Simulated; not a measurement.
# CaO: one candidate of a structure search, part 2 of 3

Aim: relax a trial structure of CaO and see where it ends.

DFT PBE, scalar-relativistic, plane waves, PAW. Earlier steps stand in the parts before.

**3. Rough relaxation on the coarse mesh**

Contents of input.yaml:

```yaml
crystal:
  lattice:
    - [6.29125919, 0.0, 0.0]
    - [0.0, 6.29125919, 0.0]
    - [0.0, 0.0, 6.29125919]
  atoms:
    - { symbol: Ca, position: [0.851075, 0.851075, 0.851075] }
    - { symbol: Ca, position: [0.648925, 0.148925, 0.351075] }
    - { symbol: Ca, position: [0.351075, 0.648925, 0.148925] }
    - { symbol: Ca, position: [0.148925, 0.351075, 0.648925] }
    - { symbol: Ca, position: [0.351075, 0.851075, 0.648925] }
    - { symbol: Ca, position: [0.648925, 0.351075, 0.851075] }
    - { symbol: Ca, position: [0.851075, 0.648925, 0.351075] }
    - { symbol: Ca, position: [0.148925, 0.148925, 0.148925] }
    - { symbol: O, position: [0.648925, 0.648925, 0.648925] }
    - { symbol: O, position: [0.351075, 0.351075, 0.351075] }
    - { symbol: O, position: [0.148925, 0.648925, 0.851075] }
    - { symbol: O, position: [0.851075, 0.148925, 0.648925] }
    - { symbol: O, position: [0.648925, 0.851075, 0.148925] }
    - { symbol: O, position: [0.851075, 0.351075, 0.148925] }
    - { symbol: O, position: [0.148925, 0.851075, 0.351075] }
    - { symbol: O, position: [0.351075, 0.148925, 0.851075] }
basis:
  ecutwfc: 420
kpoints:
  mp_grid: { grid: [4, 4, 4] }
hamiltonian:
  xc: pbe
scf:
  occupations: { method: gaussian, width: 0.1 }
  lower_state_search: "off"
output:
  forces: true
  stress: true
  eigenvalues: true
relax:
  adjacent_minimum: "off"
  f_tol: 0.04
  max_steps: 70
  cell: { stress_tol: 0.4 }
```

Launch:

```bash
dft run input.yaml --threads 1 --pin off --max-ram 2560MiB --backend cpu --events-out ev --progress --plain --runs-dir out
```

Output:

```text
Warning: RAYON_NUM_THREADS=1 ignored (pool sized by the plan → 1); use --threads N
Engine: dft, aarch64-unknown-linux-gnu
Pseudopotentials: kind: paw
Pseudopotential: Ca, paw, valence charge 10, recommended cutoff 420 eV (normal), Ca.paw
Pseudopotential: O, paw, valence charge 6, recommended cutoff 420 eV (normal), O.paw
Functional definition: PBE
  parameter kappa = 0.804
  parameter beta = 0.06672455060314922
  exchange = pbe_x(kappa = kappa, mu = beta*pi^2/3)
  correlation = pbe_c(beta = beta)
Crystal: 16 atoms, lattice volume = 249.008 Å³
Basis set: ecut = 420 eV, 4945 PW (Γ), exchange–correlation on 90×90×90 points (8 copies of the dense FFT grid, shifted against one another)
Bands: 80, of which v1, the nominal top of the filled ones, is band 64 counted from 1 (63 counted from 0)
Symmetry: 24 space group operations
Space group: Pa-3 (ITA 205), of the structure as read, at distance tolerance 6.3e-5 Å
k-points: 11 of 64
Non-local potential: Ca, projectors of the file, l = 0: 3, l = 1: 2, l = 2: 2
Non-local potential: O, projectors of the file, l = 0: 2, l = 1: 2, l = 2: 1
PAW form: soft (Blöchl's): semilocal exchange-correlation on the pseudo side does not see the compensation charge
PAW one-centre angular grid: Ca, 110 points (default); XC on 64 Gauss nodes
PAW one-centre angular grid: O, 110 points (default); XC on 64 Gauss nodes
Initial density: superposition of atomic densities (neutral atoms: chi_scale 0, normalization atom), corrected by the library's trained network
Initial wavefunctions: pseudopotential atomic-orbital guess
Functional: x = pbe(κ = 0.804, μ = 0.2195149727645171), c = pbe(β = 0.06672455060314922)
SCF iter   1: F=—  HF=-19096.896220 eV  |F-HF|=—  |Δ(HF+E_count)|=         —  Δρ=1.55e-3  dr2=3.61e-3  ethr=1.77e-3  ⟨swp⟩=8.0  Hψ=3697  notcnv=0
preconditioner: auto → Resta (q_TF=auto, 2.442 Å⁻¹)  ε∞=3.3  [insulator: Δε(μ)=3.593 eV  Ē_g=16.460 eV  σ=0.100 eV  W_gap=1.00  n_scr=56 (ndim 8)  ℏωp=24.9 eV  f_vac=0.000  D(μ)=0.00/eV (n_scr^D=0)  ε∞_Penn≈3.3]
SCF iter   2: F=—  HF=-19096.898220 eV  |F-HF|=—  |Δ(HF+E_count)|=   2.00e-3  Δρ=1.09e-3  dr2=2.55e-3  ethr=2.82e-6  ⟨swp⟩=2.6  Hψ=1647  notcnv=0
SCF iter   3: F=—  HF=-19096.898798 eV  |F-HF|=—  |Δ(HF+E_count)|=   5.77e-4  Δρ=6.45e-4  dr2=6.35e-4  ethr=1.99e-6  ⟨swp⟩=2.0  Hψ=1131  notcnv=0
SCF iter   4: F=—  HF=-19096.899105 eV  |F-HF|=—  |Δ(HF+E_count)|=   3.08e-4  Δρ=2.87e-4  dr2=1.58e-4  ethr=4.96e-7  ⟨swp⟩=2.0  Hψ=931  notcnv=0
SCF iter   5: F=—  HF=-19096.899117 eV  |F-HF|=—  |Δ(HF+E_count)|=   1.21e-5  Δρ=3.88e-5  dr2=4.26e-6  ethr=1.23e-7  ⟨swp⟩=2.0  Hψ=1119  notcnv=0
SCF iter   6: F=—  HF=-19096.898956 eV  |F-HF|=—  |Δ(HF+E_count)|=   1.62e-4  Δρ=8.36e-6  dr2=2.05e-7  ethr=3.33e-9  ⟨swp⟩=2.0  Hψ=1125  notcnv=0
SCF iter   7: F=-19096.898956 eV  HF=-19096.898956 eV  |F-HF|=1.82e-8  |Δ(HF+E_count)|=   1.06e-7  Δρ=3.14e-6  dr2=3.08e-8  ethr=7.81e-11  ⟨swp⟩=8.4  Hψ=3282  notcnv=0
SCF 1 converged in 7 iterations: F = -19096.898956 eV  dr2 = 3.08e-8
relax step   1: F+E_penalty+E_count = -19096.89895598 eV  Δ(F+E_penalty+E_count) = +0.000e0 eV  max|allowed force component| = 1.597e-1 eV/Å  Δτ_max = 0.0000 Å  P = +4.089 GPa  Ω = 249.008 Å³  (7 SCF iters, dr2 threshold 1.00e-7 eV, accepted)
Crystal: 16 atoms, lattice volume = 263.162 Å³
Basis set: ecut = 420 eV, 5137 PW (Γ), exchange–correlation on 90×90×90 points (8 copies of the dense FFT grid, shifted against one another)
Initial density: handed on by an earlier stage of this run
Initial wavefunctions: those handed on with the density
iter 1 solved again at ethr=2.27e-5 eV; its pass at ethr=3.10e-3 eV (dr2=2.91e-2 eV) is discarded
SCF iter   1: F=—  HF=-19097.094264 eV  |F-HF|=—  |Δ(HF+E_count)|=         —  Δρ=4.15e-3  dr2=2.88e-2  ethr=2.27e-5  ⟨swp⟩=1.6  Hψ=4206  notcnv=0
preconditioner: auto → Resta (q_TF=auto, 2.419 Å⁻¹)  ε∞=3.2  [insulator: Δε(μ)=3.422 eV  Ē_g=16.354 eV  σ=0.100 eV  W_gap=1.00  n_scr=80 (ndim 8)  ℏωp=24.2 eV  f_vac=0.005  D(μ)=0.00/eV (n_scr^D=0)  ε∞_Penn≈3.2]
SCF iter   2: F=—  HF=-19097.093184 eV  |F-HF|=—  |Δ(HF+E_count)|=   1.08e-3  Δρ=2.13e-3  dr2=8.41e-3  ethr=2.25e-5  ⟨swp⟩=2.0  Hψ=1496  notcnv=0
SCF iter   3: F=—  HF=-19097.096174 eV  |F-HF|=—  |Δ(HF+E_count)|=   2.99e-3  Δρ=6.30e-4  dr2=1.12e-3  ethr=6.57e-6  ⟨swp⟩=3.0  Hψ=1560  notcnv=0
SCF iter   4: F=—  HF=-19097.096260 eV  |F-HF|=—  |Δ(HF+E_count)|=   8.68e-5  Δρ=4.70e-4  dr2=4.07e-4  ethr=8.71e-7  ⟨swp⟩=2.0  Hψ=1232  notcnv=0
SCF iter   5: F=—  HF=-19097.096252 eV  |F-HF|=—  |Δ(HF+E_count)|=   8.47e-6  Δρ=1.27e-4  dr2=2.70e-5  ethr=3.18e-7  ⟨swp⟩=2.0  Hψ=1144  notcnv=0
SCF iter   6: F=-19097.096267 eV  HF=-19097.096266 eV  |F-HF|=6.10e-7  |Δ(HF+E_count)|=   1.47e-5  Δρ=2.47e-5  dr2=1.02e-6  ethr=1.25e-9  ⟨swp⟩=4.8  Hψ=3568  notcnv=0
SCF 2 converged in 6 iterations: F = -19097.096267 eV  dr2 = 1.02e-6
relax step   2: F+E_penalty+E_count = -19097.09626710 eV  Δ(F+E_penalty+E_count) = -1.973e-1 eV  max|allowed force component| = 8.742e-2 eV/Å  Δτ_max = 0.0383 Å  P = -0.394 GPa  Ω = 263.162 Å³  energy of the carried Pulay correction = -3.253e-2 eV  (6 SCF iters, dr2 threshold 1.60e-6 eV, accepted)
Crystal: 16 atoms, lattice volume = 263.455 Å³
iter 1 solved again at ethr=8.46e-6 eV; its pass at ethr=3.10e-3 eV (dr2=1.08e-2 eV) is discarded
SCF iter   1: F=—  HF=-19097.108411 eV  |F-HF|=—  |Δ(HF+E_count)|=         —  Δρ=2.25e-3  dr2=1.25e-2  ethr=8.46e-6  ⟨swp⟩=2.0  Hψ=3565  notcnv=0
preconditioner: auto → Resta (q_TF=auto, 2.419 Å⁻¹)  ε∞=3.2  [insulator: Δε(μ)=3.410 eV  Ē_g=16.356 eV  σ=0.100 eV  W_gap=1.00  n_scr=80 (ndim 8)  ℏωp=24.2 eV  f_vac=0.000  D(μ)=0.00/eV (n_scr^D=0)  ε∞_Penn≈3.2]
SCF iter   2: F=—  HF=-19097.104898 eV  |F-HF|=—  |Δ(HF+E_count)|=   3.51e-3  Δρ=1.05e-3  dr2=2.34e-3  ethr=8.46e-6  ⟨swp⟩=2.5  Hψ=1519  notcnv=0
SCF iter   3: F=—  HF=-19097.104377 eV  |F-HF|=—  |Δ(HF+E_count)|=   5.21e-4  Δρ=5.86e-4  dr2=8.41e-4  ethr=1.82e-6  ⟨swp⟩=2.3  Hψ=1444  notcnv=0
SCF iter   4: F=—  HF=-19097.104194 eV  |F-HF|=—  |Δ(HF+E_count)|=   1.83e-4  Δρ=1.39e-4  dr2=4.15e-5  ethr=6.57e-7  ⟨swp⟩=2.0  Hψ=1144  notcnv=0
SCF iter   5: F=—  HF=-19097.104013 eV  |F-HF|=—  |Δ(HF+E_count)|=   1.81e-4  Δρ=2.56e-5  dr2=1.85e-6  ethr=3.24e-8  ⟨swp⟩=3.0  Hψ=1633  notcnv=0
SCF iter   6: F=-19097.104014 eV  HF=-19097.104014 eV  |F-HF|=8.80e-8  |Δ(HF+E_count)|=   6.59e-7  Δρ=4.98e-6  dr2=7.60e-8  ethr=3.73e-10  ⟨swp⟩=6.1  Hψ=3317  notcnv=0
SCF 3 converged in 6 iterations: F = -19097.104014 eV  dr2 = 7.60e-8
relax step   3: F+E_penalty+E_count = -19097.10401414 eV  Δ(F+E_penalty+E_count) = -7.747e-3 eV  max|allowed force component| = 3.328e-2 eV/Å  Δτ_max = 0.0181 Å  P = -0.211 GPa  Ω = 263.455 Å³  energy of the carried Pulay correction = -3.318e-2 eV  (6 SCF iters, dr2 threshold 4.78e-7 eV, accepted)
Initial wavefunctions: pseudopotential atomic-orbital guess (no wavefunctions were taken with the density)
iter 1 solved again at ethr=8.49e-7 eV; its pass at ethr=3.10e-3 eV (dr2=1.09e-3 eV) is discarded
SCF iter   1: F=—  HF=-19097.149618 eV  |F-HF|=—  |Δ(HF+E_count)|=         —  Δρ=4.94e-4  dr2=9.79e-5  ethr=8.49e-7  ⟨swp⟩=2.8  Hψ=5569  notcnv=0
preconditioner: auto → Resta (q_TF=auto, 2.419 Å⁻¹)  ε∞=3.2  [insulator: Δε(μ)=3.383 eV  Ē_g=16.344 eV  σ=0.100 eV  W_gap=1.00  n_scr=80 (ndim 8)  ℏωp=24.2 eV  f_vac=0.000  D(μ)=0.00/eV (n_scr^D=0)  ε∞_Penn≈3.2]
SCF iter   2: F=—  HF=-19097.150760 eV  |F-HF|=—  |Δ(HF+E_count)|=   1.14e-3  Δρ=2.39e-4  dr2=4.09e-5  ethr=7.65e-8  ⟨swp⟩=2.0  Hψ=1232  notcnv=0
SCF iter   3: F=—  HF=-19097.151070 eV  |F-HF|=—  |Δ(HF+E_count)|=   3.10e-4  Δρ=1.20e-4  dr2=5.44e-6  ethr=3.20e-8  ⟨swp⟩=2.0  Hψ=1144  notcnv=0
SCF iter   4: F=—  HF=-19097.150978 eV  |F-HF|=—  |Δ(HF+E_count)|=   9.25e-5  Δρ=6.04e-6  dr2=4.82e-8  ethr=4.25e-9  ⟨swp⟩=2.0  Hψ=1232  notcnv=0
SCF iter   5: F=-19097.150978 eV  HF=-19097.150978 eV  |F-HF|=1.06e-10  |Δ(HF+E_count)|=   5.63e-8  Δρ=1.17e-6  dr2=2.18e-9  ethr=8.00e-12  ⟨swp⟩=6.3  Hψ=3111  notcnv=0
SCF 4 converged in 5 iterations: F = -19097.150978 eV  dr2 = 2.18e-9
relax step   4: F+E_penalty+E_count = -19097.15097765 eV  Δ(F+E_penalty+E_count) = -4.696e-2 eV  max|allowed force component| = 3.324e-2 eV/Å  Δτ_max = 0.0000 Å  P = +0.082 GPa  Ω = 263.455 Å³  stress off target by 8.19e-2 GPa  SCF on the basis re-selected at this cell (its energy is not comparable with the rows above)  (5 SCF iters)
basis re-selected at this cell: Δ(F+E_penalty+E_count) = -4.696e-2 eV, ΔP = +0.293 GPa vs the last step (what re-selecting the basis moved, of the pressure what is left beyond the Pulay correction that the steps carried, after the strain that the cell walked since its last selection, with what the two solves' SCF thresholds leave and, on support functions, any second-order correction that the steps lacked; it is no measure of the basis error at this ecutwfc). This SCF's stress stands 8.19e-2 GPa from its target on what of the cell is left free (relax.cell.stress_tol is 4.00e-1 GPa) and its largest allowed force component is 3.32e-2 eV/Å (relax.f_tol is 4.00e-2 eV/Å): within both
SCF converged after 5 iterations
Free energy (F): -19097.150978 eV
Harris-Foulkes:  -19097.150978 eV  (|F-HF|=1.06e-10)
Internal energy: -19097.150978 eV  (E = F + TS)
E sigma→0 (E₀):  -19097.150978 eV
Fermi energy:    7.283455 eV
--- Per-component energies (eV) ---
  E_band       = -1046.431029
  E_kinetic    = 3643.586738
  E_local      = -8343.679882  (includes V_loc(G=0)·N_el)
  E_nonlocal   = 893.384205
  E_hartree    = 2850.992387
  E_xc         = -1702.742525
  E_vxc        = -2141.689102  (∫ρ·V_xc dr)
  E_paw        = -8129.929497  (= ΣΔE_a)
  E_vpaw       = -800.038115  (= ΣTr[D̂ρ^β])
  E_aug_tail   = 0.019112  (compensation charges beyond the density's cutoff)
  E_ewald      = -8308.781517
  E_smearing   = -0.000000  (= −TS)
  E_closure    = -0.000000  (closes the sum)
  Σ components = -19097.150978   (vs F -19097.150978, Δ=0.00e0)
--- Forces (eV/Å), atoms counted from 1 ---
  atom   1  Ca    -0.01414620    -0.01414620    -0.01414620
  atom   2  Ca     0.01414620     0.01414620    -0.01414620
  atom   3  Ca    -0.01414620     0.01414620     0.01414620
  atom   4  Ca     0.01414620    -0.01414620     0.01414620
  atom   5  Ca    -0.01414620    -0.01414620     0.01414620
  atom   6  Ca     0.01414620    -0.01414620    -0.01414620
  atom   7  Ca    -0.01414620     0.01414620    -0.01414620
  atom   8  Ca     0.01414620     0.01414620     0.01414620
  atom   9  O      0.03323731     0.03323731     0.03323731
  atom  10  O     -0.03323731    -0.03323731    -0.03323731
  atom  11  O      0.03323731     0.03323731    -0.03323731
  atom  12  O     -0.03323731     0.03323731     0.03323731
  atom  13  O      0.03323731    -0.03323731     0.03323731
  atom  14  O     -0.03323731    -0.03323731     0.03323731
  atom  15  O      0.03323731    -0.03323731    -0.03323731
  atom  16  O     -0.03323731     0.03323731    -0.03323731
  max |Σ_I F_I| component: 3.47e-17 eV/Å
--- Stress (GPa, compression-positive) ---
        0.081925      -0.000000      -0.000000
       -0.000000       0.081925       0.000000
       -0.000000       0.000000       0.081925
  P = ⅓ Tr σ = 0.0819 GPa (0.819 kbar)
--- Band table (eV; the first three rows and the last of 11) ---
  k-point 0: bands = ["-31.9782", "-31.9186", "-31.9186", "-31.9186", "-31.9067", "-31.9067", "-31.9067", "-31.8741", "-13.6403", "-13.6403", "-13.6403", "-13.5147", "-13.5147", "-13.5147", "-13.3475", "-13.1199", "-13.1067", "-13.1067", "-13.1009", "-13.1009", "-13.1009", "-12.9478", "-12.9478", "-12.9478", "-12.9258", "-12.9258", "-12.9258", "-12.8775", "-12.8775", "-12.8636", "-12.8636", "-12.8636", "-9.3023", "-8.7802", "-8.6558", "-8.6558", "-8.6558", "-8.5898", "-8.5898", "-8.5898", "4.1731", "4.1731", "4.1731", "4.1769", "4.1769", "4.1769", "4.5517", "4.5517", "4.5517", "4.8140", "4.8140", "5.0262", "5.2087", "5.2087", "5.2087", "5.2178", "5.2178", "5.3323", "5.3323", "5.3323", "5.5043", "5.5602", "5.5602", "5.5602", "8.9716", "11.2061", "11.2061", "11.2061", "11.4383", "11.4383", "11.5992", "11.5992", "11.5992", "12.0994", "12.0994", "12.0994", "12.2133", "12.2133", "12.2133", "12.4740"]
  k-point 1: bands = ["-31.9708", "-31.9306", "-31.9177", "-31.9156", "-31.9089", "-31.9052", "-31.9011", "-31.8785", "-13.6400", "-13.6099", "-13.6029", "-13.5535", "-13.5191", "-13.4379", "-13.3963", "-13.1433", "-13.1370", "-13.1073", "-13.0889", "-13.0748", "-13.0394", "-12.9831", "-12.9745", "-12.9652", "-12.9221", "-12.9150", "-12.9137", "-12.9072", "-12.9001", "-12.8719", "-12.8673", "-12.8668", "-9.2026", "-8.7716", "-8.7648", "-8.6907", "-8.6345", "-8.5845", "-8.5777", "-8.5710", "4.0219", "4.0697", "4.1567", "4.2514", "4.3649", "4.4090", "4.5390", "4.6114", "4.6210", "4.7818", "4.8588", "4.8754", "5.0707", "5.1096", "5.2070", "5.2287", "5.2591", "5.2696", "5.2764", "5.3380", "5.4780", "5.5435", "5.5520", "5.5675", "9.4655", "11.0395", "11.1137", "11.1834", "11.4272", "11.4755", "11.6558", "11.6825", "11.7029", "11.7657", "11.8845", "12.0168", "12.1025", "12.1848", "12.2302", "12.2431"]
  k-point 2: bands = ["-31.9521", "-31.9521", "-31.9138", "-31.9138", "-31.9091", "-31.9091", "-31.8893", "-31.8893", "-13.6143", "-13.6143", "-13.5505", "-13.5505", "-13.5057", "-13.5057", "-13.2543", "-13.2543", "-13.1384", "-13.1384", "-13.0654", "-13.0654", "-13.0132", "-13.0132", "-12.9763", "-12.9763", "-12.9631", "-12.9631", "-12.8983", "-12.8983", "-12.8797", "-12.8797", "-12.8701", "-12.8701", "-8.9793", "-8.9793", "-8.7413", "-8.7413", "-8.5920", "-8.5920", "-8.5756", "-8.5756", "3.9692", "3.9692", "4.3368", "4.3368", "4.5180", "4.5180", "4.6019", "4.6019", "4.7034", "4.7034", "4.7587", "4.7587", "4.9733", "4.9733", "5.1542", "5.1542", "5.2677", "5.2677", "5.3400", "5.3400", "5.5104", "5.5104", "5.5363", "5.5363", "10.4982", "10.4982", "11.0697", "11.0697", "11.3154", "11.3154", "11.5832", "11.5832", "11.8131", "11.8131", "11.8191", "11.8191", "12.0597", "12.0597", "12.3773", "12.3773"]
  k-point 10: bands = ["-31.9246", "-31.9246", "-31.9246", "-31.9246", "-31.9077", "-31.9077", "-31.9077", "-31.9077", "-13.4739", "-13.4739", "-13.4739", "-13.4739", "-13.4716", "-13.4716", "-13.4716", "-13.4716", "-13.0102", "-13.0102", "-13.0102", "-13.0102", "-13.0089", "-13.0089", "-13.0089", "-13.0089", "-12.9836", "-12.9836", "-12.9836", "-12.9836", "-12.9325", "-12.9325", "-12.9325", "-12.9325", "-8.7245", "-8.7245", "-8.7245", "-8.7245", "-8.7031", "-8.7031", "-8.7031", "-8.7031", "4.2589", "4.2589", "4.2589", "4.2589", "4.5111", "4.5111", "4.5111", "4.5111", "4.5913", "4.5913", "4.5913", "4.5913", "5.2770", "5.2770", "5.2770", "5.2770", "5.3072", "5.3072", "5.3072", "5.3072", "5.3568", "5.3568", "5.3568", "5.3568", "11.0936", "11.0936", "11.0936", "11.0936", "11.5042", "11.5042", "11.5042", "11.5042", "11.5525", "11.5525", "11.5525", "11.5525", "11.9251", "11.9251", "11.9251", "11.9251"]
--- Relaxed structure (3 steps of the walk, 3 accepted, 1 SCFs on fresh bases) ---
  F+E_penalty+E_count = -19097.15097765 eV   max|allowed force component| = 3.324e-2 eV/Å   (the final SCF, on the basis selected at the relaxed cell)
  cell:  # Å, volume = 263.4547 Å³
    - [6.41064864818554, -5.135813185032629e-34, -3.851859888774472e-34]
    - [-5.135813185032629e-34, 6.41064864818554, 0.0]
    - [-3.851859888774472e-34, 0.0, 6.41064864818554]
  atoms:
    - { symbol: Ca, position: [0.8486257960873665, 0.8486257960873665, 0.8486257960873665] }
    - { symbol: Ca, position: [0.6513742039126335, 0.1513742039126334, 0.34862579608736666] }
    - { symbol: Ca, position: [0.34862579608736666, 0.6513742039126335, 0.1513742039126334] }
    - { symbol: Ca, position: [0.1513742039126334, 0.34862579608736666, 0.6513742039126335] }
    - { symbol: Ca, position: [0.34862579608736666, 0.8486257960873665, 0.6513742039126335] }
    - { symbol: Ca, position: [0.6513742039126335, 0.34862579608736666, 0.8486257960873665] }
    - { symbol: Ca, position: [0.8486257960873665, 0.6513742039126335, 0.34862579608736666] }
    - { symbol: Ca, position: [0.1513742039126334, 0.1513742039126334, 0.1513742039126334] }
    - { symbol: O, position: [0.6519475779163421, 0.6519475779163421, 0.6519475779163421] }
    - { symbol: O, position: [0.348052422083658, 0.348052422083658, 0.348052422083658] }
    - { symbol: O, position: [0.15194757791634206, 0.6519475779163421, 0.8480524220836578] }
    - { symbol: O, position: [0.8480524220836578, 0.15194757791634206, 0.6519475779163421] }
    - { symbol: O, position: [0.6519475779163421, 0.8480524220836578, 0.15194757791634206] }
    - { symbol: O, position: [0.8480524220836578, 0.348052422083658, 0.15194757791634206] }
    - { symbol: O, position: [0.15194757791634206, 0.8480524220836578, 0.348052422083658] }
    - { symbol: O, position: [0.348052422083658, 0.15194757791634206, 0.8480524220836578] }
```

It took 59 s on 1 thread of Arm Neoverse V1, shared host; peak memory 0.54 GiB.

The steps of the relaxation:

```csv
step,E - E(step 1) (eV/cell),largest force component (eV/Å),pressure (GPa),volume (Å³)
1,0.0000,0.1597,4.09,249.01
2,-0.1973,0.0874,-0.39,263.16
3,-0.2051,0.0333,-0.21,263.45
4,-0.2520,0.0332,0.08,263.45
```

Step 1 is the start. Step 4 repeats the geometry before it on a plane-wave basis chosen anew for that cell, so its energy need not be comparable with the rows above.

|  | before | after | change |
| --- | --- | --- | --- |
| a (Å) | 6.291 | 6.411 | +1.9 % |
| b (Å) | 6.291 | 6.411 | +1.9 % |
| c (Å) | 6.291 | 6.411 | +1.9 % |
| volume (Å³/atom) | 15.56 | 16.47 | +5.8 % |
| shortest distance (Å) | 2.203 | 2.184 | -0.9 % |
| space group (0.01 Å) | Pa-3 | Pa-3 | same |

Forces and stress were held to the start's 24 operations: a distortion of lower symmetry was not tested.

(Continued in part 3 of 3.)
